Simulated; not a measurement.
# Ti2WC3: a closer look at a trial structure, part 2 of 3

This session takes a relaxed cell of Ti2WC3 and sets out to compute bands, density of states and charges, tighten the relaxation and compute its phonons.

DFT PBE, scalar-relativistic, plane waves, PAW. The steps go on from the part before.

## 3. Tight relaxation for the response runs, on the response runs' mesh and smearing

input.yaml reads:

```yaml
crystal:
  lattice:
    - [3.0676673311, 0.0, 0.0]
    - [-1.5338336656, 2.6566778391, 0.0]
    - [0.0, 0.0, 7.5374024039]
  atoms:
    - { symbol: Ti, position: [0.3333333333, 0.6666666667, 0.6659903403] }
    - { symbol: Ti, position: [0.6666666667, 0.3333333333, 0.3340096597] }
    - { symbol: W, position: [0.0, 0.0, 0.0] }
    - { symbol: C, position: [0.6666666667, 0.3333333333, 0.8325019839] }
    - { symbol: C, position: [0.0, 0.0, 0.5] }
    - { symbol: C, position: [0.3333333333, 0.6666666667, 0.1674980161] }
basis:
  ecutwfc: 420
kpoints:
  mp_grid: { grid: [12, 12, 6] }
hamiltonian:
  xc: pbe
scf:
  occupations: { method: fermi_dirac, width: 0.15 }
output:
  forces: true
  stress: true
  eigenvalues: true
relax:
  adjacent_minimum: "off"
  f_tol: 0.001
  max_steps: 60
  cell: { stress_tol: 0.01 }
```

Launch:

```console
$ dft run input.yaml --threads 1 --pin off --max-ram 2560MiB --backend cpu --events-out ev --progress --plain --runs-dir out
```

The log of the run:

```text
Warning: RAYON_NUM_THREADS=1 ignored (pool sized by the plan → 1); use --threads N
band count auto-derived: 32 (N_el = 50.0; filled up to band 25; 31 by the electrons, moments and atoms)
Engine: dft, x86_64-unknown-linux-gnu
Pseudopotentials: kind: paw
Pseudopotential: Ti, paw, valence charge 12, recommended cutoff 420 eV (normal), Ti.paw
Pseudopotential: W, paw, valence charge 14, recommended cutoff 420 eV (normal), W.paw
Pseudopotential: C, paw, valence charge 4, recommended cutoff 420 eV (normal), C.paw
Functional definition: PBE
  parameter kappa = 0.804
  parameter beta = 0.06672455060314922
  exchange = pbe_x(kappa = kappa, mu = beta*pi^2/3)
  correlation = pbe_c(beta = beta)
Crystal: 6 atoms, lattice volume = 61.428 Å³
Basis set: ecut = 420 eV, 1213 PW (Γ), exchange–correlation on 48×48×108 points (8 copies of the dense FFT grid, shifted against one another)
Bands: 32, of which v1, the nominal top of the filled ones, is band 25 counted from 1 (24 counted from 0)
Symmetry: 12 space group operations
Space group: P-3m1 (ITA 164), of the structure as read, at distance tolerance 3.9e-5 Å
k-points: 100 of 864
Non-local potential: Ti, projectors of the file, l = 0: 3, l = 1: 2, l = 2: 3, l = 3: 1
Non-local potential: W, projectors of the file, l = 0: 3, l = 1: 2, l = 2: 2, l = 3: 1
Non-local potential: C, projectors of the file, l = 0: 2, l = 1: 2, l = 2: 1
PAW form: soft (Blöchl's): semilocal exchange-correlation on the pseudo side does not see the compensation charge
PAW one-centre angular grid: Ti, 590 points (default); XC on 64 Gauss nodes
PAW one-centre angular grid: W, 590 points (default); XC on 64 Gauss nodes
PAW one-centre angular grid: C, 110 points (default); XC on 64 Gauss nodes
Initial density: superposition of atomic densities (neutral atoms: chi_scale 0, normalization atom), corrected by the library's trained network
Initial wavefunctions: pseudopotential atomic-orbital guess
Functional: x = pbe(κ = 0.804, μ = 0.2195149727645171), c = pbe(β = 0.06672455060314922)
SCF iter   1: F=—  HF=-16140.470449 eV  |F-HF|=—  |Δ(HF+E_count)|=         —  Δρ=5.04e-3  dr2=7.81e-2  ethr=1.77e-3  ⟨swp⟩=4.7  Hψ=12780  notcnv=0
preconditioner: auto → Kerker (q_TF=auto, 2.636 Å⁻¹)  [metal: Δε(μ)=0.014 eV  Ē_g=7.469 eV  σ=0.150 eV  W_gap=0.02  n_scr=24 (ndim 8)  ℏωp=24.2 eV  f_vac=0.000  D(μ)=1.87/eV (n_scr^D=4)]
SCF iter   2: F=—  HF=-16140.465493 eV  |F-HF|=—  |Δ(HF+E_count)|=   4.96e-3  Δρ=2.92e-3  dr2=3.28e-2  ethr=1.56e-4  ⟨swp⟩=1.0  Hψ=4000  notcnv=0
SCF iter   3: F=—  HF=-16140.462151 eV  |F-HF|=—  |Δ(HF+E_count)|=   3.34e-3  Δρ=5.75e-4  dr2=1.20e-3  ethr=6.56e-5  ⟨swp⟩=1.8  Hψ=3355  notcnv=0
SCF iter   4: F=—  HF=-16140.461958 eV  |F-HF|=—  |Δ(HF+E_count)|=   1.93e-4  Δρ=2.02e-4  dr2=5.17e-5  ethr=2.39e-6  ⟨swp⟩=2.3  Hψ=4129  notcnv=0
SCF iter   5: F=—  HF=-16140.461911 eV  |F-HF|=—  |Δ(HF+E_count)|=   4.71e-5  Δρ=4.97e-5  dr2=2.04e-6  ethr=1.03e-7  ⟨swp⟩=2.1  Hψ=4202  notcnv=0
SCF iter   6: F=—  HF=-16140.461910 eV  |F-HF|=—  |Δ(HF+E_count)|=   2.70e-7  Δρ=1.32e-5  dr2=1.13e-7  ethr=4.08e-9  ⟨swp⟩=2.0  Hψ=4480  notcnv=0
SCF iter   7: F=-16140.461910 eV  HF=-16140.461910 eV  |F-HF|=5.69e-9  |Δ(HF+E_count)|=   7.22e-9  Δρ=3.31e-6  dr2=8.22e-9  ethr=2.00e-10  ⟨swp⟩=5.5  Hψ=11267  notcnv=0
the search or the solves at the SCF's close seem to have found levels that the self-consistency loop had missed (the run counts 1). By its estimate they hold 1.07e-10 electrons. The energies and the density leave them out; if the run goes on with those levels, later outputs use occupations computed again with them
SCF 1 converged in 7 iterations: F = -16140.461910 eV  dr2 = 8.22e-9
relax step   1: F+E_penalty+E_count = -16140.46191047 eV  Δ(F+E_penalty+E_count) = +0.000e0 eV  max|allowed force component| = 9.162e-2 eV/Å  Δτ_max = 0.0000 Å  P = +0.138 GPa  Ω = 61.428 Å³  (7 SCF iters, dr2 threshold 1.00e-7 eV, accepted)
Crystal: 6 atoms, lattice volume = 61.460 Å³
Initial density: handed on by an earlier stage of this run
Initial wavefunctions: those handed on with the density
iter 1 solved again at ethr=2.52e-6 eV; its pass at ethr=3.10e-3 eV (dr2=1.26e-3 eV) is discarded
SCF iter   1: F=—  HF=-16140.462463 eV  |F-HF|=—  |Δ(HF+E_count)|=         —  Δρ=7.26e-4  dr2=1.22e-3  ethr=2.52e-6  ⟨swp⟩=1.2  Hψ=13207  notcnv=0
preconditioner: auto → Kerker (q_TF=auto, 2.636 Å⁻¹)  [metal: Δε(μ)=0.019 eV  Ē_g=7.463 eV  σ=0.150 eV  W_gap=0.03  n_scr=24 (ndim 8)  ℏωp=24.2 eV  f_vac=0.000  D(μ)=1.88/eV (n_scr^D=4)]
SCF iter   2: F=—  HF=-16140.462366 eV  |F-HF|=—  |Δ(HF+E_count)|=   9.66e-5  Δρ=3.61e-4  dr2=4.30e-4  ethr=2.43e-6  ⟨swp⟩=1.1  Hψ=3207  notcnv=0
SCF iter   3: F=—  HF=-16140.462274 eV  |F-HF|=—  |Δ(HF+E_count)|=   9.21e-5  Δρ=8.03e-5  dr2=2.34e-5  ethr=8.59e-7  ⟨swp⟩=1.9  Hψ=3533  notcnv=0
SCF iter   4: F=—  HF=-16140.462270 eV  |F-HF|=—  |Δ(HF+E_count)|=   4.07e-6  Δρ=2.49e-5  dr2=7.74e-7  ethr=4.68e-8  ⟨swp⟩=2.1  Hψ=3886  notcnv=0
iter 5 did not close the SCF: its close was put off for the readings that it lacked (scf_convergence_deferred on its scf_iter line)
SCF iter   5: F=-16140.462270 eV  HF=-16140.462270 eV  |F-HF|=3.50e-8  |Δ(HF+E_count)|=   1.38e-7  Δρ=8.98e-6  dr2=5.74e-8  ethr=1.55e-9  ⟨swp⟩=2.0  Hψ=4416  notcnv=0
SCF iter   6: F=-16140.462270 eV  HF=-16140.462270 eV  |F-HF|=6.75e-10  |Δ(HF+E_count)|=   8.03e-9  Δρ=2.06e-6  dr2=2.47e-9  ethr=1.15e-10  ⟨swp⟩=2.7  Hψ=10085  notcnv=0
the search or the solves at the SCF's close seem to have found levels that the self-consistency loop had missed (the run counts 1). By its estimate they hold 1.08e-11 electrons. The energies and the density leave them out; if the run goes on with those levels, later outputs use occupations computed again with them
SCF 2 converged in 6 iterations: F = -16140.462270 eV  dr2 = 2.47e-9
relax step   2: F+E_penalty+E_count = -16140.46226956 eV  Δ(F+E_penalty+E_count) = -3.591e-4 eV  max|allowed force component| = 3.912e-2 eV/Å  Δτ_max = 0.0033 Å  P = -0.005 GPa  Ω = 61.460 Å³  energy of the carried Pulay correction = -5.765e-5 eV  (6 SCF iters, dr2 threshold 5.25e-7 eV, accepted)
Crystal: 6 atoms, lattice volume = 61.479 Å³
iter 1 solved again at ethr=3.95e-7 eV; its pass at ethr=3.10e-3 eV (dr2=1.98e-4 eV) is discarded
SCF iter   1: F=—  HF=-16140.462419 eV  |F-HF|=—  |Δ(HF+E_count)|=         —  Δρ=3.42e-4  dr2=1.89e-4  ethr=3.95e-7  ⟨swp⟩=2.8  Hψ=15800  notcnv=0
preconditioner: auto → Kerker (q_TF=auto, 2.636 Å⁻¹)  [metal: Δε(μ)=0.018 eV  Ē_g=7.462 eV  σ=0.150 eV  W_gap=0.03  n_scr=24 (ndim 8)  ℏωp=24.1 eV  f_vac=0.000  D(μ)=1.88/eV (n_scr^D=4)]
SCF iter   2: F=—  HF=-16140.462406 eV  |F-HF|=—  |Δ(HF+E_count)|=   1.33e-5  Δρ=1.71e-4  dr2=5.96e-5  ethr=3.77e-7  ⟨swp⟩=1.2  Hψ=3219  notcnv=0
SCF iter   3: F=—  HF=-16140.462347 eV  |F-HF|=—  |Δ(HF+E_count)|=   5.91e-5  Δρ=3.48e-5  dr2=4.58e-6  ethr=1.19e-7  ⟨swp⟩=1.9  Hψ=3499  notcnv=0
SCF iter   4: F=—  HF=-16140.462346 eV  |F-HF|=—  |Δ(HF+E_count)|=   9.75e-7  Δρ=1.46e-5  dr2=2.45e-7  ethr=9.16e-9  ⟨swp⟩=2.0  Hψ=3556  notcnv=0
iter 5 did not close the SCF: its close was put off for the readings that it lacked (scf_convergence_deferred on its scf_iter line)
SCF iter   5: F=-16140.462346 eV  HF=-16140.462346 eV  |F-HF|=5.72e-9  |Δ(HF+E_count)|=   5.91e-8  Δρ=4.19e-6  dr2=1.07e-8  ethr=4.90e-10  ⟨swp⟩=2.1  Hψ=4167  notcnv=0
SCF iter   6: F=-16140.462346 eV  HF=-16140.462346 eV  |F-HF|=6.98e-10  |Δ(HF+E_count)|=   2.78e-9  Δρ=1.08e-6  dr2=9.57e-10  ethr=2.15e-11  ⟨swp⟩=2.2  Hψ=9535  notcnv=0
SCF 3 converged in 6 iterations: F = -16140.462346 eV  dr2 = 9.57e-10
relax step   3: F+E_penalty+E_count = -16140.46234556 eV  Δ(F+E_penalty+E_count) = -7.600e-5 eV  max|allowed force component| = 1.090e-2 eV/Å  Δτ_max = 0.0014 Å  P = -0.071 GPa  Ω = 61.479 Å³  energy of the carried Pulay correction = -9.391e-5 eV  (6 SCF iters, dr2 threshold 1.11e-7 eV, accepted)
Crystal: 6 atoms, lattice volume = 61.463 Å³
iter 1 solved again at ethr=2.38e-8 eV; its pass at ethr=3.10e-3 eV (dr2=1.19e-5 eV) is discarded
SCF iter   1: F=—  HF=-16140.462429 eV  |F-HF|=—  |Δ(HF+E_count)|=         —  Δρ=1.18e-4  dr2=1.14e-5  ethr=2.38e-8  ⟨swp⟩=2.0  Hψ=15767  notcnv=0
preconditioner: auto → Kerker (q_TF=auto, 2.636 Å⁻¹)  [metal: Δε(μ)=0.017 eV  Ē_g=7.465 eV  σ=0.150 eV  W_gap=0.03  n_scr=24 (ndim 8)  ℏωp=24.2 eV  f_vac=0.000  D(μ)=1.88/eV (n_scr^D=4)]
SCF iter   2: F=—  HF=-16140.462388 eV  |F-HF|=—  |Δ(HF+E_count)|=   4.12e-5  Δρ=5.35e-5  dr2=2.66e-6  ethr=2.28e-8  ⟨swp⟩=1.7  Hψ=3587  notcnv=0
SCF iter   3: F=—  HF=-16140.462387 eV  |F-HF|=—  |Δ(HF+E_count)|=   5.43e-7  Δρ=1.03e-5  dr2=1.44e-7  ethr=5.32e-9  ⟨swp⟩=2.1  Hψ=4182  notcnv=0
iter 4 did not close the SCF: its close was put off for the readings that it lacked (scf_convergence_deferred on its scf_iter line)
SCF iter   4: F=-16140.462387 eV  HF=-16140.462387 eV  |F-HF|=4.36e-9  |Δ(HF+E_count)|=   1.94e-8  Δρ=2.68e-6  dr2=5.86e-9  ethr=2.87e-10  ⟨swp⟩=2.0  Hψ=4246  notcnv=0
iter 5 did not close the SCF: its close was put off for the readings that it lacked (scf_convergence_deferred on its scf_iter line)
SCF iter   5: F=-16140.462387 eV  HF=-16140.462387 eV  |F-HF|=2.82e-10  |Δ(HF+E_count)|=  8.69e-10  Δρ=5.11e-7  dr2=3.67e-10  ethr=1.17e-11  ⟨swp⟩=2.0  Hψ=4247  notcnv=0
SCF iter   6: F=-16140.462387 eV  HF=-16140.462387 eV  |F-HF|=2.73e-11  |Δ(HF+E_count)|=  4.37e-11  Δρ=1.67e-7  dr2=4.42e-11  ethr=1.00e-12  ⟨swp⟩=1.4  Hψ=7709  notcnv=0
SCF 4 converged in 6 iterations: F = -16140.462387 eV  dr2 = 4.42e-11
relax step   4: F+E_penalty+E_count = -16140.46238706 eV  Δ(F+E_penalty+E_count) = -4.150e-5 eV  max|allowed force component| = 4.094e-3 eV/Å  Δτ_max = 0.0007 Å  P = +0.029 GPa  Ω = 61.463 Å³  energy of the carried Pulay correction = -6.343e-5 eV  (6 SCF iters, dr2 threshold 2.50e-8 eV, accepted)
Crystal: 6 atoms, lattice volume = 61.468 Å³
iter 1 solved again at ethr=1.88e-9 eV; its pass at ethr=3.10e-3 eV (dr2=9.38e-7 eV) is discarded
SCF iter   1: F=—  HF=-16140.462418 eV  |F-HF|=—  |Δ(HF+E_count)|=         —  Δρ=3.34e-5  dr2=9.01e-7  ethr=1.88e-9  ⟨swp⟩=2.0  Hψ=15751  notcnv=0
preconditioner: auto → Kerker (q_TF=auto, 2.636 Å⁻¹)  [metal: Δε(μ)=0.018 eV  Ē_g=7.464 eV  σ=0.150 eV  W_gap=0.03  n_scr=24 (ndim 8)  ℏωp=24.2 eV  f_vac=0.000  D(μ)=1.88/eV (n_scr^D=4)]
SCF iter   2: F=—  HF=-16140.462378 eV  |F-HF|=—  |Δ(HF+E_count)|=   3.96e-5  Δρ=1.52e-5  dr2=2.13e-7  ethr=1.80e-9  ⟨swp⟩=2.4  Hψ=4103  notcnv=0
SCF iter   3: F=—  HF=-16140.462378 eV  |F-HF|=—  |Δ(HF+E_count)|=   4.45e-8  Δρ=2.93e-6  dr2=1.70e-8  ethr=4.27e-10  ⟨swp⟩=2.0  Hψ=4426  notcnv=0
iter 4 did not close the SCF: its close was put off for the readings that it lacked (scf_convergence_deferred on its scf_iter line)
SCF iter   4: F=-16140.462378 eV  HF=-16140.462378 eV  |F-HF|=1.34e-9  |Δ(HF+E_count)|=   2.30e-9  Δρ=8.90e-7  dr2=1.58e-9  ethr=3.41e-11  ⟨swp⟩=2.5  Hψ=4226  notcnv=0
iter 5 did not close the SCF: its close was put off for the readings that it lacked (scf_convergence_deferred on its scf_iter line)
SCF iter   5: F=-16140.462378 eV  HF=-16140.462378 eV  |F-HF|=5.46e-11  |Δ(HF+E_count)|=  2.66e-10  Δρ=2.51e-7  dr2=6.43e-11  ethr=3.16e-12  ⟨swp⟩=2.0  Hψ=4046  notcnv=0
SCF iter   6: F=-16140.462378 eV  HF=-16140.462378 eV  |F-HF|=1.09e-11  |Δ(HF+E_count)|=  7.28e-12  Δρ=6.60e-8  dr2=5.04e-12  ethr=1.00e-12  ⟨swp⟩=2.0  Hψ=8197  notcnv=0
SCF 5 converged in 6 iterations: F = -16140.462378 eV  dr2 = 5.04e-12
relax step   5: F+E_penalty+E_count = -16140.46237830 eV  Δ(F+E_penalty+E_count) = +8.763e-6 eV  max|allowed force component| = 1.534e-4 eV/Å  Δτ_max = 0.0002 Å  P = -0.003 GPa  Ω = 61.468 Å³  energy of the carried Pulay correction = -7.367e-5 eV  (6 SCF iters, dr2 threshold 3.48e-9 eV, accepted)
Initial wavefunctions: pseudopotential atomic-orbital guess (no wavefunctions were taken with the density)
iter 1 solved again at ethr=2.51e-8 eV; its pass at ethr=3.10e-3 eV (dr2=1.26e-5 eV) is discarded
SCF iter   1: F=—  HF=-16140.462515 eV  |F-HF|=—  |Δ(HF+E_count)|=         —  Δρ=4.94e-6  dr2=2.51e-9  ethr=2.51e-8  ⟨swp⟩=3.1  Hψ=21601  notcnv=0
SCF iter   2: F=—  HF=-16140.462478 eV  |F-HF|=—  |Δ(HF+E_count)|=   3.75e-5  Δρ=2.57e-6  dr2=5.52e-10  ethr=5.01e-12  ⟨swp⟩=3.1  Hψ=6893  notcnv=0
SCF iter   3: F=—  HF=-16140.462478 eV  |F-HF|=—  |Δ(HF+E_count)|=   1.41e-9  Δρ=4.49e-7  dr2=2.05e-11  ethr=1.10e-12  ⟨swp⟩=2.0  Hψ=4549  notcnv=0
iter 4 did not close the SCF: its close was put off for the readings that it lacked (scf_convergence_deferred on its scf_iter line)
SCF iter   4: F=-16140.462478 eV  HF=-16140.462478 eV  |F-HF|=3.64e-12  |Δ(HF+E_count)|=  5.09e-11  Δρ=7.97e-8  dr2=1.28e-12  ethr=1.00e-12  ⟨swp⟩=1.0  Hψ=3200  notcnv=0
iter 5 did not close the SCF: its close was put off for the readings that it lacked (scf_convergence_deferred on its scf_iter line)
SCF iter   5: F=-16140.462478 eV  HF=-16140.462478 eV  |F-HF|=9.09e-12  |Δ(HF+E_count)|=  7.28e-12  Δρ=1.25e-8  dr2=8.80e-14  ethr=1.00e-12  ⟨swp⟩=1.0  Hψ=3200  notcnv=0
iter 6 did not close the SCF: its close was put off for the readings that it lacked (scf_convergence_deferred on its scf_iter line)
SCF iter   6: F=-16140.462478 eV  HF=-16140.462478 eV  |F-HF|=1.82e-12  |Δ(HF+E_count)|=  9.09e-12  Δρ=4.00e-9  dr2=1.65e-14  ethr=1.00e-12  ⟨swp⟩=1.0  Hψ=3200  notcnv=0
iter 7 did not close the SCF: its close was put off for the readings that it lacked (scf_convergence_deferred on its scf_iter line)
SCF iter   7: F=-16140.462478 eV  HF=-16140.462478 eV  |F-HF|=0.00e0  |Δ(HF+E_count)|=  1.82e-12  Δρ=9.79e-10  dr2=1.39e-15  ethr=1.00e-12  ⟨swp⟩=1.0  Hψ=3200  notcnv=0
SCF iter   8: F=-16140.462478 eV  HF=-16140.462478 eV  |F-HF|=0.00e0  |Δ(HF+E_count)|=  3.64e-12  Δρ=3.50e-10  dr2=1.11e-16  ethr=1.00e-12  ⟨swp⟩=2.1  Hψ=7868  notcnv=0
SCF 6 converged in 8 iterations: F = -16140.462478 eV  dr2 = 1.11e-16
relax step   6: F+E_penalty+E_count = -16140.46247757 eV  Δ(F+E_penalty+E_count) = -9.928e-5 eV  max|allowed force component| = 1.605e-4 eV/Å  Δτ_max = 0.0000 Å  P = -0.001 GPa  Ω = 61.468 Å³  stress off target by 2.24e-3 GPa  SCF on the basis re-selected at this cell (its energy is not comparable with the rows above)  (8 SCF iters)
basis re-selected at this cell: Δ(F+E_penalty+E_count) = -9.928e-5 eV, ΔP = +0.002 GPa vs the last step (what re-selecting the basis moved, of the pressure what is left beyond the Pulay correction that the steps carried, after the strain that the cell walked since its last selection, with what the two solves' SCF thresholds leave and, on support functions, any second-order correction that the steps lacked; it is no measure of the basis error at this ecutwfc). This SCF's stress stands 2.24e-3 GPa from its target on what of the cell is left free (relax.cell.stress_tol is 1.00e-2 GPa) and its largest allowed force component is 1.61e-4 eV/Å (relax.f_tol is 1.00e-3 eV/Å): within both
SCF converged after 8 iterations
Free energy (F): -16140.462478 eV
Harris-Foulkes:  -16140.462478 eV  (|F-HF|=0.00e0)
Internal energy: -16140.322209 eV  (E = F + TS)
E sigma→0 (E₀):  -16140.392344 eV
Entropy (-TS):   -0.140268 eV (-23.378 meV/atom)
Fermi energy:    17.452200 eV
--- Per-component energies (eV) ---
  E_band       = -286.968352
  E_kinetic    = 1266.289923
  E_local      = -2223.954828  (includes V_loc(G=0)·N_el)
  E_nonlocal   = 89.964037
  E_hartree    = 865.365331
  E_xc         = -611.104461
  E_vxc        = -668.270459  (∫ρ·V_xc dr)
  E_paw        = -10951.778941  (= ΣΔE_a)
  E_vpaw       = -481.727940  (= ΣTr[D̂ρ^β])
  E_aug_tail   = 0.000253  (compensation charges beyond the density's cutoff)
  E_ewald      = -4575.103524
  E_smearing   = -0.140268  (= −TS)
  E_closure    = 0.000000  (closes the sum)
  Σ components = -16140.462478   (vs F -16140.462478, Δ=0.00e0)
--- Forces (eV/Å), atoms counted from 1 ---
  atom   1  Ti     0.00000000    -0.00000000    -0.00016054
  atom   2  Ti    -0.00000000     0.00000000     0.00016054
  atom   3  W     -0.00000000    -0.00000000     0.00000000
  atom   4  C      0.00000000    -0.00000000    -0.00006925
  atom   5  C     -0.00000000    -0.00000000     0.00000000
  atom   6  C     -0.00000000     0.00000000     0.00006925
  max |Σ_I F_I| component: 9.25e-18 eV/Å
--- Stress (GPa, compression-positive) ---
       -0.002245       0.000000      -0.000000
        0.000000      -0.002245       0.000000
       -0.000000       0.000000       0.001592
  P = ⅓ Tr σ = -0.0010 GPa (-0.010 kbar)
--- Band table (eV; the first three rows and the last of 100) ---
  k-point 0: bands = ["-57.5694", "-39.6981", "-39.6619", "-21.8329", "-21.6589", "-21.6589", "-16.1623", "-15.9070", "-15.7760", "-15.7760", "-15.7519", "-15.7519", "3.1934", "6.0345", "6.1865", "11.1213", "12.4397", "12.5381", "12.5381", "14.4173", "14.4173", "16.4294", "16.4294", "16.8029", "17.8332", "17.9562", "17.9562", "18.1519", "18.1519", "18.6654", "18.6654", "19.0796"]
  k-point 1: bands = ["-57.5694", "-39.6982", "-39.6619", "-21.8329", "-21.6589", "-21.6589", "-16.1597", "-15.9096", "-15.7760", "-15.7760", "-15.7519", "-15.7519", "3.2329", "5.5504", "6.7235", "10.7124", "12.5117", "12.5117", "12.9200", "14.5540", "14.5540", "16.4119", "16.4119", "16.4247", "17.2096", "17.2096", "18.0609", "18.4259", "18.4259", "19.0306", "19.0306", "19.2856"]
  k-point 2: bands = ["-57.5694", "-39.6982", "-39.6618", "-21.8329", "-21.6589", "-21.6589", "-16.1542", "-15.9152", "-15.7759", "-15.7759", "-15.7520", "-15.7520", "3.3228", "5.1365", "7.2734", "10.1149", "12.4637", "12.4637", "13.7654", "14.9256", "14.9256", "15.6807", "16.1171", "16.1171", "16.7659", "16.7659", "18.1652", "18.1652", "18.3962", "19.0566", "19.4960", "19.4960"]
  k-point 99: bands = ["-57.5369", "-39.6261", "-39.6261", "-22.0051", "-22.0051", "-21.7331", "-16.0625", "-16.0625", "-16.0601", "-15.9777", "-15.9126", "-15.9126", "6.2525", "6.2525", "7.6836", "11.1969", "11.4710", "11.4710", "13.1775", "13.1775", "13.3029", "13.5930", "13.5930", "14.5036", "18.3186", "18.9094", "18.9094", "19.3518", "19.4402", "19.4402", "20.3378", "20.4658"]
--- Relaxed structure (5 steps of the walk, 5 accepted, 1 SCFs on fresh bases) ---
  F+E_penalty+E_count = -16140.46247757 eV   max|allowed force component| = 1.605e-4 eV/Å   (the final SCF, on the basis selected at the relaxed cell)
  cell:  # Å, volume = 61.4683 Å³
    - [3.0674371043090907, 2.8865460936982056e-11, -4.1194264237792777e-20]
    - [-1.5337185521795433, 2.6564784568282165, 2.0597132119162482e-19]
    - [-1.0121623787551787e-19, 5.259349996349728e-19, 7.543438130860263]
  atoms:
    - { symbol: Ti, position: [0.3333333333333333, 0.6666666666666666, 0.6654508428074524] }
    - { symbol: Ti, position: [0.6666666666666665, 0.33333333333333337, 0.3345491571925478] }
    - { symbol: W, position: [6.424812476309764e-36, 3.7757250725962106e-36, 3.596073668312166e-21] }
    - { symbol: C, position: [0.6666666666666665, 0.33333333333333337, 0.8328219357685275] }
    - { symbol: C, position: [6.018531076210112e-36, 0.0, 0.5] }
    - { symbol: C, position: [0.3333333333333333, 0.6666666666666666, 0.16717806423147247] }
```

Run time: 62 s. Hardware: 1 thread of Intel Xeon Platinum 8259CL at 2.50GHz (Skylake/Cascade Lake), shared host; peak memory 0.54 GiB.

The steps of the relaxation:

| step | energy from step 1 (eV/cell) | largest force component (eV/Å) | pressure (GPa) | volume (Å³) |
| --- | --- | --- | --- | --- |
| 1 | 0.0000 | 0.0916 | 0.14 | 61.43 |
| 2 | -0.0004 | 0.0391 | 0.00 | 61.46 |
| 3 | -0.0004 | 0.0109 | -0.07 | 61.48 |
| 4 | -0.0005 | 0.0041 | 0.03 | 61.46 |
| 5 | -0.0005 | 0.0002 | 0.00 | 61.47 |
| 6 | -0.0006 | 0.0002 | 0.00 | 61.47 |

Step 1 is the start. Step 6 repeats the geometry before it on a plane-wave basis chosen anew for that cell, so its energy need not be comparable with the rows above.

|  | before | after | change |
| --- | --- | --- | --- |
| a (Å) | 3.068 | 3.067 | 0.0 % |
| b (Å) | 3.068 | 3.067 | 0.0 % |
| c (Å) | 7.537 | 7.543 | +0.1 % |
| volume (Å³/atom) | 10.24 | 10.24 | +0.1 % |
| shortest distance (Å) | 2.168 | 2.167 | -0.1 % |
| space group (0.01 Å) | P-3m1 | P-3m1 | same |

Forces and stress were held to the start's 12 operations: a distortion of lower symmetry was not tested.

(Part 2 of 3 ends here.)
